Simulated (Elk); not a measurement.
# ScSi2: equation of state with EV93

Crystal: ScSi2.

```
Sc Si
1.0
     3.66000    0.00000    0.00000
    -1.83000    3.16965    0.00000
     0.00000    0.00000    3.87000
Sc Si
1 2
Direct
  0.00000 0.00000 0.00000
  0.66667 0.33333 0.50000
  0.33333 0.66667 0.50000
```

| Quantity | Value |
| --- | --- |
| Program | Elk 11.2.3 (patched build) |
| Task | equation of state |
| Functional | EV93 |
| Potentials or basis | APW+lo with extra local orbitals |
| rgkmax | 8 |
| k mesh | 6 × 6 × 6 |
| Occupations | fermi-dirac, width 0.05 eV |
| Spin | no spin polarisation |
| Local orbitals added to the species files | ["Si d"] |
| Muffin-tin radii | Si 1.86, Sc 2.03 bohr |
| gmaxvr | 16 |
| lmaxapw | 10 |
| lmaxo | 8 |
| nrmtscf | 1.5 |
| nxlo | 2 |
| lorbcnd | yes |
| nempty | 8 |
| epspot | 1e-06 |
| epsengy | 1e-05 |
| maxscl | 120 |
| tforce | yes |

```yaml
Equilibrium_volume: outside the volumes run
```

Energy against volume, from the lowest point:
| volume (Å³/atom) | energy (meV/atom) |
| --- | --- |
| 14.067 | 420.16 |
| 14.367 | 328.24 |
| 14.666 | 246.15 |
| 14.965 | 172.92 |
| 15.265 | 107.97 |
| 15.564 | 50.48 |
| 15.863 | 0.00 |

All runs of the series together: 5 min on 4 threads of Arm Neoverse N1 (shared host).

Caveat: the basis is too light for moduli.
